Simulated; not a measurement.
# ZrSeBr: one candidate of a structure search, part 3 of 3

The task: take a trial cell of ZrSeBr to zero force and stress.

DFT PBE, scalar-relativistic, plane waves, PAW. The steps go on from the part before.

### 6 Relaxation on the finer mesh

The end of the coarse run is made exact in the group found at a tolerance of 0.06 Å and reduced to its primitive cell.

Input file input.yaml:

```yaml
crystal:
  lattice:
    - [4.9849829801, 0.0, 0.0]
    - [-2.49249149, 4.3171218982, 0.0]
    - [0.0, 0.0, 3.0926341371]
  atoms:
    - { symbol: Zr, position: [0.0, 0.0, 0.5] }
    - { symbol: Se, position: [0.3333333333, 0.6666666667, 0.0] }
    - { symbol: Br, position: [0.6666666667, 0.3333333333, 0.0] }
basis:
  ecutwfc: 420
kpoints:
  mp_grid: { grid: [12, 12, 16] }
hamiltonian:
  xc: pbe
scf:
  occupations: { method: gaussian, width: 0.1 }
output:
  forces: true
  stress: true
  eigenvalues: true
relax:
  adjacent_minimum: "off"
  f_tol: 0.01
  max_steps: 80
  cell: { stress_tol: 0.05 }
```

Run with:

```sh
> dft run input.yaml --threads 1 --pin off --max-ram 2048MiB --backend cpu --events-out ev --progress --plain --runs-dir out
```

Log:

```text
Warning: RAYON_NUM_THREADS=1 ignored (pool sized by the plan → 1); use --threads N
Engine: dft, aarch64-unknown-linux-gnu
Pseudopotentials: kind: paw
Pseudopotential: Zr, paw, valence charge 12, recommended cutoff 420 eV (normal), Zr.paw
Pseudopotential: Se, paw, valence charge 16, recommended cutoff 420 eV (normal), Se.paw
Pseudopotential: Br, paw, valence charge 7, recommended cutoff 420 eV (normal), Br.paw
Functional definition: PBE
  parameter kappa = 0.804
  parameter beta = 0.06672455060314922
  exchange = pbe_x(kappa = kappa, mu = beta*pi^2/3)
  correlation = pbe_c(beta = beta)
Crystal: 3 atoms, lattice volume = 66.556 Å³
Basis set: ecut = 420 eV, 1313 PW (Γ), exchange–correlation on 72×72×48 points (8 copies of the dense FFT grid, shifted against one another)
Bands: 22, of which v1, the nominal top of the filled ones, is band 18 counted from 1 (17 counted from 0)
Symmetry: 12 space group operations
Space group: P-6m2 (ITA 187), of the structure as read, at distance tolerance 4.1e-5 Å
k-points: 171 of 2304 (time reversal used)
Non-local potential: Zr, projectors of the file, l = 0: 3, l = 1: 2, l = 2: 2, l = 3: 2
Non-local potential: Se, projectors of the file, l = 0: 2, l = 1: 2, l = 2: 3, l = 3: 1
Non-local potential: Br, projectors of the file, l = 0: 2, l = 1: 2, l = 2: 2
PAW form: soft (Blöchl's): semilocal exchange-correlation on the pseudo side does not see the compensation charge
PAW one-centre angular grid: Zr, 590 points (default); XC on 64 Gauss nodes
PAW one-centre angular grid: Se, 590 points (default); XC on 64 Gauss nodes
PAW one-centre angular grid: Br, 110 points (default); XC on 64 Gauss nodes
Initial density: superposition of atomic densities (neutral atoms: chi_scale 0, normalization atom), corrected by the library's trained network
Initial wavefunctions: pseudopotential atomic-orbital guess
Functional: x = pbe(κ = 0.804, μ = 0.2195149727645171), c = pbe(β = 0.06672455060314922)
SCF iter   1: F=—  HF=-12436.235205 eV  |F-HF|=—  |Δ(HF+E_count)|=         —  Δρ=8.61e-3  dr2=1.12e-1  ethr=1.77e-3  ⟨swp⟩=5.7  Hψ=15584  notcnv=0
preconditioner: auto → none  [metal: Δε(μ)=0.002 eV  Ē_g=7.514 eV  σ=0.100 eV  W_gap=0.01  n_scr=8 (ndim 8)  ℏωp=18.8 eV  f_vac=0.000  D(μ)=2.87/eV (n_scr^D=26)  sad-step TF]
SCF iter   2: F=—  HF=-12436.227974 eV  |F-HF|=—  |Δ(HF+E_count)|=   7.23e-3  Δρ=6.07e-3  dr2=6.70e-2  ethr=3.19e-4  ⟨swp⟩=1.2  Hψ=5203  notcnv=0  defer=1
SCF iter   3: F=—  HF=-12436.219065 eV  |F-HF|=—  |Δ(HF+E_count)|=   8.91e-3  Δρ=1.08e-3  dr2=9.63e-4  ethr=1.91e-4  ⟨swp⟩=1.4  Hψ=3842  notcnv=0  defer=2
SCF iter   4: F=—  HF=-12436.219182 eV  |F-HF|=—  |Δ(HF+E_count)|=   1.17e-4  Δρ=3.20e-4  dr2=5.82e-5  ethr=2.75e-6  ⟨swp⟩=2.1  Hψ=4919  notcnv=0  defer=2
SCF iter   5: F=—  HF=-12436.219196 eV  |F-HF|=—  |Δ(HF+E_count)|=   1.40e-5  Δρ=3.94e-5  dr2=1.41e-6  ethr=1.66e-7  ⟨swp⟩=2.0  Hψ=5875  notcnv=0  defer=2
SCF iter   6: F=-12436.219196 eV  HF=-12436.219196 eV  |F-HF|=6.73e-10  |Δ(HF+E_count)|=   1.18e-7  Δρ=7.28e-6  dr2=2.12e-8  ethr=2.86e-10  ⟨swp⟩=7.4  Hψ=18847  notcnv=0
SCF 1 converged in 6 iterations: F = -12436.219196 eV  dr2 = 2.12e-8
relax step   1: F+E_penalty+E_count = -12436.21919607 eV  Δ(F+E_penalty+E_count) = +0.000e0 eV  max|allowed force component| = 1.827e-16 eV/Å  Δτ_max = 0.0000 Å  P = +0.177 GPa  Ω = 66.556 Å³  (6 SCF iters, dr2 threshold 1.00e-7 eV, accepted)
Crystal: 3 atoms, lattice volume = 67.086 Å³
Basis set: ecut = 420 eV, 1301 PW (Γ), exchange–correlation on 72×72×48 points (8 copies of the dense FFT grid, shifted against one another)
Initial density: handed on by an earlier stage of this run
Initial wavefunctions: those handed on with the density
iter 1 solved again at ethr=3.23e-4 eV; its pass at ethr=3.10e-3 eV (dr2=1.13e-1 eV) is discarded
SCF iter   1: F=—  HF=-12436.264624 eV  |F-HF|=—  |Δ(HF+E_count)|=         —  Δρ=8.14e-3  dr2=1.13e-1  ethr=3.23e-4  ⟨swp⟩=1.0  Hψ=20991  notcnv=0
preconditioner: auto → none  [metal: Δε(μ)=0.006 eV  Ē_g=7.618 eV  σ=0.100 eV  W_gap=0.04  n_scr=8 (ndim 8)  ℏωp=18.7 eV  f_vac=0.000  D(μ)=2.36/eV (n_scr^D=20)]
SCF iter   2: F=—  HF=-12436.243983 eV  |F-HF|=—  |Δ(HF+E_count)|=   2.06e-2  Δρ=2.01e-3  dr2=4.24e-3  ethr=3.23e-4  ⟨swp⟩=1.9  Hψ=4126  notcnv=0
SCF iter   3: F=—  HF=-12436.243671 eV  |F-HF|=—  |Δ(HF+E_count)|=   3.11e-4  Δρ=7.63e-4  dr2=4.86e-4  ethr=1.21e-5  ⟨swp⟩=1.6  Hψ=4149  notcnv=0
SCF iter   4: F=—  HF=-12436.243699 eV  |F-HF|=—  |Δ(HF+E_count)|=   2.81e-5  Δρ=1.61e-4  dr2=7.26e-6  ethr=1.39e-6  ⟨swp⟩=2.0  Hψ=4622  notcnv=0
SCF iter   5: F=—  HF=-12436.243704 eV  |F-HF|=—  |Δ(HF+E_count)|=   4.58e-6  Δρ=3.24e-5  dr2=6.96e-7  ethr=2.07e-8  ⟨swp⟩=2.0  Hψ=6596  notcnv=0
SCF iter   6: F=-12436.243704 eV  HF=-12436.243704 eV  |F-HF|=3.73e-8  |Δ(HF+E_count)|=   4.22e-8  Δρ=8.94e-6  dr2=2.55e-8  ethr=8.57e-10  ⟨swp⟩=6.4  Hψ=18122  notcnv=0
SCF 2 converged in 6 iterations: F = -12436.243704 eV  dr2 = 2.55e-8
relax step   2: F+E_penalty+E_count = -12436.24370397 eV  Δ(F+E_penalty+E_count) = -2.451e-2 eV  max|allowed force component| = 1.288e-16 eV/Å  Δτ_max = 0.0000 Å  P = -0.724 GPa  Ω = 67.086 Å³  energy of the carried Pulay correction = -3.971e-5 eV  (6 SCF iters, dr2 threshold 3.00e-7 eV, accepted)
Crystal: 3 atoms, lattice volume = 66.145 Å³
iter 1 solved again at ethr=4.47e-5 eV; its pass at ethr=3.10e-3 eV (dr2=1.56e-2 eV) is discarded
SCF iter   1: F=—  HF=-12436.247575 eV  |F-HF|=—  |Δ(HF+E_count)|=         —  Δρ=2.64e-3  dr2=1.56e-2  ethr=4.47e-5  ⟨swp⟩=2.0  Hψ=17315  notcnv=0
preconditioner: auto → none  [metal: Δε(μ)=0.008 eV  Ē_g=7.613 eV  σ=0.100 eV  W_gap=0.04  n_scr=8 (ndim 8)  ℏωp=18.8 eV  f_vac=0.000  D(μ)=2.70/eV (n_scr^D=26)]
SCF iter   2: F=—  HF=-12436.245663 eV  |F-HF|=—  |Δ(HF+E_count)|=   1.91e-3  Δρ=1.05e-3  dr2=2.22e-3  ethr=4.47e-5  ⟨swp⟩=1.0  Hψ=3768  notcnv=0
SCF iter   3: F=—  HF=-12436.245339 eV  |F-HF|=—  |Δ(HF+E_count)|=   3.24e-4  Δρ=2.17e-4  dr2=4.98e-5  ethr=6.33e-6  ⟨swp⟩=1.8  Hψ=4157  notcnv=0
SCF iter   4: F=—  HF=-12436.245331 eV  |F-HF|=—  |Δ(HF+E_count)|=   7.55e-6  Δρ=7.63e-5  dr2=2.41e-6  ethr=1.42e-7  ⟨swp⟩=2.2  Hψ=6504  notcnv=0
iter 5 did not close the SCF: its close was put off for the readings that it lacked (scf_convergence_deferred on its scf_iter line)
SCF iter   5: F=-12436.245334 eV  HF=-12436.245334 eV  |F-HF|=2.21e-7  |Δ(HF+E_count)|=   2.23e-6  Δρ=1.86e-5  dr2=9.73e-8  ethr=6.88e-9  ⟨swp⟩=3.0  Hψ=6984  notcnv=0
SCF iter   6: F=-12436.245334 eV  HF=-12436.245334 eV  |F-HF|=6.18e-9  |Δ(HF+E_count)|=   2.40e-7  Δρ=3.50e-6  dr2=4.38e-9  ethr=2.78e-10  ⟨swp⟩=3.0  Hψ=14029  notcnv=0
the search or the solves at the SCF's close seem to have found levels that the self-consistency loop had missed (the run counts 2). By its estimate they hold under 1e-12 electrons; where the run keeps them, the occupations were computed again with them
SCF 3 converged in 6 iterations: F = -12436.245334 eV  dr2 = 4.38e-9
relax step   3: F+E_penalty+E_count = -12436.24533380 eV  Δ(F+E_penalty+E_count) = -1.630e-3 eV  max|allowed force component| = 2.729e-16 eV/Å  Δτ_max = 0.0000 Å  P = +0.222 GPa  Ω = 66.145 Å³  energy of the carried Pulay correction = +5.004e-5 eV  (6 SCF iters, dr2 threshold 3.00e-7 eV, accepted)
Crystal: 3 atoms, lattice volume = 66.371 Å³
iter 1 solved again at ethr=1.76e-6 eV; its pass at ethr=3.10e-3 eV (dr2=6.15e-4 eV) is discarded
SCF iter   1: F=—  HF=-12436.245627 eV  |F-HF|=—  |Δ(HF+E_count)|=         —  Δρ=5.68e-4  dr2=6.00e-4  ethr=1.76e-6  ⟨swp⟩=2.7  Hψ=18745  notcnv=0
preconditioner: auto → none  [metal: Δε(μ)=0.005 eV  Ē_g=7.643 eV  σ=0.100 eV  W_gap=0.03  n_scr=8 (ndim 8)  ℏωp=18.8 eV  f_vac=0.000  D(μ)=2.66/eV (n_scr^D=26)]
SCF iter   2: F=—  HF=-12436.245539 eV  |F-HF|=—  |Δ(HF+E_count)|=   8.80e-5  Δρ=2.25e-4  dr2=9.81e-5  ethr=1.71e-6  ⟨swp⟩=1.1  Hψ=3786  notcnv=0
SCF iter   3: F=—  HF=-12436.245516 eV  |F-HF|=—  |Δ(HF+E_count)|=   2.33e-5  Δρ=5.23e-5  dr2=2.98e-6  ethr=2.80e-7  ⟨swp⟩=1.8  Hψ=4843  notcnv=0
SCF iter   4: F=—  HF=-12436.245514 eV  |F-HF|=—  |Δ(HF+E_count)|=   1.23e-6  Δρ=1.97e-5  dr2=2.92e-7  ethr=8.52e-9  ⟨swp⟩=2.0  Hψ=6614  notcnv=0
iter 5 did not close the SCF: its close was put off for the readings that it lacked (scf_convergence_deferred on its scf_iter line)
SCF iter   5: F=-12436.245514 eV  HF=-12436.245514 eV  |F-HF|=9.37e-9  |Δ(HF+E_count)|=   1.09e-7  Δρ=4.99e-6  dr2=1.20e-8  ethr=8.35e-10  ⟨swp⟩=2.0  Hψ=4779  notcnv=0
SCF iter   6: F=-12436.245514 eV  HF=-12436.245514 eV  |F-HF|=1.78e-10  |Δ(HF+E_count)|=   1.45e-8  Δρ=7.64e-7  dr2=2.22e-10  ethr=3.42e-11  ⟨swp⟩=2.2  Hψ=12841  notcnv=0
SCF 4 converged in 6 iterations: F = -12436.245514 eV  dr2 = 2.22e-10
relax step   4: F+E_penalty+E_count = -12436.24551450 eV  Δ(F+E_penalty+E_count) = -1.807e-4 eV  max|allowed force component| = 4.256e-16 eV/Å  Δτ_max = 0.0000 Å  P = -0.004 GPa  Ω = 66.371 Å³  energy of the carried Pulay correction = +2.781e-5 eV  (6 SCF iters, dr2 threshold 2.03e-7 eV, accepted)
Initial wavefunctions: pseudopotential atomic-orbital guess (no wavefunctions were taken with the density)
iter 1 solved again at ethr=4.41e-8 eV; its pass at ethr=3.10e-3 eV (dr2=1.54e-5 eV) is discarded
SCF iter   1: F=—  HF=-12436.245140 eV  |F-HF|=—  |Δ(HF+E_count)|=         —  Δρ=2.74e-4  dr2=1.10e-6  ethr=4.41e-8  ⟨swp⟩=4.2  Hψ=28904  notcnv=0
preconditioner: auto → none  [metal: Δε(μ)=0.009 eV  Ē_g=7.639 eV  σ=0.100 eV  W_gap=0.05  n_scr=8 (ndim 8)  ℏωp=18.8 eV  f_vac=0.000  D(μ)=2.68/eV (n_scr^D=26)]
SCF iter   2: F=—  HF=-12436.245409 eV  |F-HF|=—  |Δ(HF+E_count)|=   2.69e-4  Δρ=1.37e-4  dr2=2.73e-7  ethr=3.14e-9  ⟨swp⟩=1.5  Hψ=3896  notcnv=0
SCF iter   3: F=—  HF=-12436.245493 eV  |F-HF|=—  |Δ(HF+E_count)|=   8.42e-5  Δρ=3.78e-6  dr2=8.17e-9  ethr=7.79e-10  ⟨swp⟩=2.1  Hψ=4616  notcnv=0
SCF iter   4: F=—  HF=-12436.245493 eV  |F-HF|=—  |Δ(HF+E_count)|=   2.60e-8  Δρ=4.44e-7  dr2=8.44e-11  ethr=2.33e-11  ⟨swp⟩=2.0  Hψ=6539  notcnv=0
iter 5 did not close the SCF: its close was put off for the readings that it lacked (scf_convergence_deferred on its scf_iter line)
SCF iter   5: F=-12436.245493 eV  HF=-12436.245493 eV  |F-HF|=2.36e-11  |Δ(HF+E_count)|=  2.02e-10  Δρ=1.58e-7  dr2=9.56e-12  ethr=1.00e-12  ⟨swp⟩=1.4  Hψ=3861  notcnv=0
iter 6 did not close the SCF: its close was put off for the readings that it lacked (scf_convergence_deferred on its scf_iter line)
SCF iter   6: F=-12436.245493 eV  HF=-12436.245493 eV  |F-HF|=0.00e0  |Δ(HF+E_count)|=  2.36e-11  Δρ=2.38e-8  dr2=1.22e-13  ethr=1.00e-12  ⟨swp⟩=1.0  Hψ=3763  notcnv=0
iter 7 did not close the SCF: its close was put off for the readings that it lacked (scf_convergence_deferred on its scf_iter line)
SCF iter   7: F=-12436.245493 eV  HF=-12436.245493 eV  |F-HF|=0.00e0  |Δ(HF+E_count)|=    0.00e0  Δρ=5.93e-9  dr2=8.72e-15  ethr=1.00e-12  ⟨swp⟩=1.0  Hψ=3763  notcnv=0
iter 8 did not close the SCF: its close was put off for the readings that it lacked (scf_convergence_deferred on its scf_iter line)
SCF iter   8: F=-12436.245493 eV  HF=-12436.245493 eV  |F-HF|=3.64e-12  |Δ(HF+E_count)|=    0.00e0  Δρ=1.17e-9  dr2=1.69e-15  ethr=1.00e-12  ⟨swp⟩=1.0  Hψ=3765  notcnv=0
SCF iter   9: F=-12436.245493 eV  HF=-12436.245493 eV  |F-HF|=0.00e0  |Δ(HF+E_count)|=    0.00e0  Δρ=4.23e-10  dr2=1.24e-16  ethr=1.00e-12  ⟨swp⟩=3.0  Hψ=12416  notcnv=0
SCF 5 converged in 9 iterations: F = -12436.245493 eV  dr2 = 1.24e-16
relax step   5: F+E_penalty+E_count = -12436.24549322 eV  Δ(F+E_penalty+E_count) = +2.127e-5 eV  max|allowed force component| = 3.778e-16 eV/Å  Δτ_max = 0.0000 Å  P = -0.003 GPa  Ω = 66.371 Å³  stress off target by 1.26e-2 GPa  SCF on the basis re-selected at this cell (its energy is not comparable with the rows above)  (9 SCF iters)
basis re-selected at this cell: Δ(F+E_penalty+E_count) = +2.127e-5 eV, ΔP = +0.000 GPa vs the last step (what re-selecting the basis moved, of the pressure what is left beyond the Pulay correction that the steps carried, after the strain that the cell walked since its last selection, with what the two solves' SCF thresholds leave and, on support functions, any second-order correction that the steps lacked; it is no measure of the basis error at this ecutwfc). This SCF's stress stands 1.26e-2 GPa from its target on what of the cell is left free (relax.cell.stress_tol is 5.00e-2 GPa) and its largest allowed force component is 3.78e-16 eV/Å (relax.f_tol is 1.00e-2 eV/Å): within both
SCF converged after 9 iterations
Free energy (F): -12436.245493 eV
Harris-Foulkes:  -12436.245493 eV  (|F-HF|=0.00e0)
Internal energy: -12436.232104 eV  (E = F + TS)
E sigma→0 (E₀):  -12436.238799 eV
Entropy (-TS):   -0.013389 eV (-4.463 meV/atom)
Fermi energy:    11.862001 eV
--- Per-component energies (eV) ---
  E_band       = -447.453656
  E_kinetic    = 582.409466
  E_local      = -3212.330880  (includes V_loc(G=0)·N_el)
  E_nonlocal   = -443.397958
  E_hartree    = 1445.590198
  E_xc         = -529.250441
  E_vxc        = -391.433636  (∫ρ·V_xc dr)
  E_paw        = -7112.570291  (= ΣΔE_a)
  E_vpaw       = 126.119542  (= ΣTr[D̂ρ^β])
  E_aug_tail   = -0.000586  (compensation charges beyond the density's cutoff)
  E_ewald      = -3166.681612
  E_smearing   = -0.013389  (= −TS)
  E_closure    = -0.000000  (closes the sum)
  Σ components = -12436.245493   (vs F -12436.245493, Δ=0.00e0)
--- Forces (eV/Å), atoms counted from 1 ---
  atom   1  Zr     0.00000000    -0.00000000    -0.00000000
  atom   2  Se     0.00000000    -0.00000000     0.00000000
  atom   3  Br    -0.00000000     0.00000000    -0.00000000
  max |Σ_I F_I| component: 4.21e-16 eV/Å
--- Stress (GPa, compression-positive) ---
       -0.011349       0.000000      -0.000000
        0.000000      -0.011349      -0.000000
       -0.000000      -0.000000       0.012642
  P = ⅓ Tr σ = -0.0034 GPa (-0.034 kbar)
--- Band table (eV; the first three rows and the last of 171) ---
  k-point 0: bands = ["-38.6388", "-36.3647", "-36.3647", "-36.3181", "-36.3181", "-36.3065", "-16.7007", "-16.7007", "-16.1443", "-5.6029", "-1.2699", "5.1994", "5.1994", "9.0613", "9.0613", "9.3433", "9.5861", "12.6723", "12.9644", "13.5814", "13.5814", "13.5893"]
  k-point 1: bands = ["-38.6370", "-36.3647", "-36.3647", "-36.3181", "-36.3181", "-36.3063", "-16.6985", "-16.6985", "-16.1645", "-5.5739", "-1.2379", "5.2359", "5.2359", "8.9679", "9.0409", "9.0409", "9.7488", "12.2819", "13.3496", "13.4750", "13.4750", "13.6294"]
  k-point 2: bands = ["-38.6320", "-36.3647", "-36.3647", "-36.3183", "-36.3183", "-36.3056", "-16.6924", "-16.6924", "-16.2217", "-5.4896", "-1.1445", "5.3432", "5.3432", "8.1658", "8.9808", "8.9808", "10.1289", "11.6018", "13.2788", "13.2788", "13.6417", "13.6417"]
  k-point 170: bands = ["-38.5918", "-36.3646", "-36.3646", "-36.3196", "-36.3195", "-36.3005", "-16.6486", "-16.6484", "-16.6484", "-4.4490", "-1.1488", "5.2863", "5.5692", "6.6764", "7.6503", "8.6302", "11.5668", "12.5826", "12.6556", "12.7897", "12.8375", "13.4962"]
--- Relaxed structure (4 steps of the walk, 4 accepted, 1 SCFs on fresh bases) ---
  F+E_penalty+E_count = -12436.24549322 eV   max|allowed force component| = 3.778e-16 eV/Å   (the final SCF, on the basis selected at the relaxed cell)
  cell:  # Å, volume = 66.3710 Å³
    - [4.90670419878404, -2.84140424292406e-11, 1.8952447700813088e-33]
    - [-2.4533520993674127, 4.249330485016956, 4.88541467596137e-34]
    - [1.1757911105296458e-33, 1.02881722171344e-33, 3.1832273148695167]
  atoms:
    - { symbol: Zr, position: [-1.8145797118945865e-34, -4.659416338560498e-34, 0.5000000000000001] }
    - { symbol: Se, position: [0.33333333333333337, 0.6666666666666669, 0.0] }
    - { symbol: Br, position: [0.6666666666666667, 0.3333333333333335, -8.552847072295026e-50] }
```

Wall time 2.5 min (1 thread of Arm Neoverse V1, shared host); peak memory 0.55 GiB.

Relaxation path:

| step | E - E(step 1) (eV/cell) | largest force component (eV/Å) | pressure (GPa) | volume (Å³) |
| --- | --- | --- | --- | --- |
| 1 | 0.0000 | 0.0000 | 0.18 | 66.56 |
| 2 | -0.0245 | 0.0000 | -0.72 | 67.09 |
| 3 | -0.0261 | 0.0000 | 0.22 | 66.14 |
| 4 | -0.0263 | 0.0000 | 0.00 | 66.37 |
| 5 | -0.0263 | 0.0000 | 0.00 | 66.37 |

Step 1 is the start. Step 5 repeats the geometry before it on a plane-wave basis chosen anew for that cell, so its energy need not be comparable with the rows above.

|  | before | after | change |
| --- | --- | --- | --- |
| a (Å) | 4.985 | 4.907 | -1.6 % |
| b (Å) | 4.985 | 4.907 | -1.6 % |
| c (Å) | 3.093 | 3.183 | +2.9 % |
| volume (Å³/atom) | 22.19 | 22.12 | -0.3 % |
| shortest distance (Å) | 2.878 | 2.833 | -1.6 % |
| space group (0.01 Å) | P-6m2 | P-6m2 | same |

Forces and stress were held to the start's 12 operations: a distortion of lower symmetry was not tested.

### 7 Changing settings: occupations.width 0.15, mixing.algorithm msr1, mixing.beta 0.5

Input file input.yaml:

```yaml
crystal:
  lattice:
    - [4.9067041988, 0.0, 0.0]
    - [-2.4533520994, 4.249330485, 0.0]
    - [0.0, 0.0, 3.1832273149]
  atoms:
    - { symbol: Zr, position: [0.0, 0.0, 0.5] }
    - { symbol: Se, position: [0.3333333333, 0.6666666667, 0.0] }
    - { symbol: Br, position: [0.6666666667, 0.3333333333, 0.0] }
basis:
  ecutwfc: 420
kpoints:
  mp_grid: { grid: [12, 12, 16] }
hamiltonian:
  xc: pbe
scf:
  occupations: { method: gaussian, width: 0.15 }
  mixing: { algorithm: msr1, beta: 0.5 }
output:
  forces: true
  eigenvalues: true
  stress: true
```

Run with:

```sh
> dft run input.yaml --threads 1 --pin off --max-ram 2048MiB --backend cpu --events-out ev --progress --plain --runs-dir out
```

Log, cut to the lines that bear on the results:

```text
Warning: RAYON_NUM_THREADS=1 ignored (pool sized by the plan → 1); use --threads N
[...]
Pseudopotentials: kind: paw
Pseudopotential: Zr, paw, valence charge 12, recommended cutoff 420 eV (normal), Zr.paw
Pseudopotential: Se, paw, valence charge 16, recommended cutoff 420 eV (normal), Se.paw
Pseudopotential: Br, paw, valence charge 7, recommended cutoff 420 eV (normal), Br.paw
Functional definition: PBE
[...]
Crystal: 3 atoms, lattice volume = 66.371 Å³
[...]
Fermi energy:    11.858752 eV
[...]
--- Forces (eV/Å), atoms counted from 1 ---
  atom   1  Zr    -0.00000000    -0.00000000     0.00000000
  atom   2  Se    -0.00000000    -0.00000000     0.00000000
  atom   3  Br     0.00000000     0.00000000     0.00000000
[...]
--- Stress (GPa, compression-positive) ---
        0.046752      -0.000000       0.000000
       -0.000000       0.046752       0.000000
        0.000000       0.000000      -0.048998
  P = ⅓ Tr σ = 0.0148 GPa (0.148 kbar)
--- Band table (eV; the first three rows and the last of 171) ---
[... band rows left out ...]
[...]
```

It took 25 s on 1 thread of Arm Neoverse V1, shared host; peak memory 0.52 GiB.

```tsv
run	ending	energy change	pressure (GPa)	gap (eV)	force (eV/Å)	cycles	time
step 6	converged	0	0.0	0.00	0.00	-	2.5 min
variant	converged	-0.3 meV/atom (σ→0)	0.0	0.00	0.00	7	25 s
```

Changing the smearing and mixing hardly moves the energy: -0.3 meV/atom.

### 8 What came out

This closing draws on all 3 parts. Changes of volume or cell count from the first structure of part 1.

```
                              quantity                                                                       value
symmetry at the end (tolerance 0.05 Å)                                                 space group P-6m2 (No. 187)
                     conventional cell  a = 4.907 Å, b = 4.907 Å, c = 3.183 Å, α = 90.00°, β = 90.00°, γ = 120.00°
                                volume                                                               22.12 Å³/atom
              energy over the elements                                                               -0.05 eV/atom
                       gap on the mesh                                                                none (metal)
```

What this shows: The space group P-6m2 (No. 187) is kept, and the volume per atom shrinks by 8.3 % from the first guess. The formation energy of this structure is too near zero to say whether it is bound against the elements. No finished test with a distortion of lower symmetry is shown, so the end may be a saddle point. A spin-polarised run here lost its starting moments, which speaks against magnetism, though one start doesn't rule it out. Other magnetic orders were not searched.
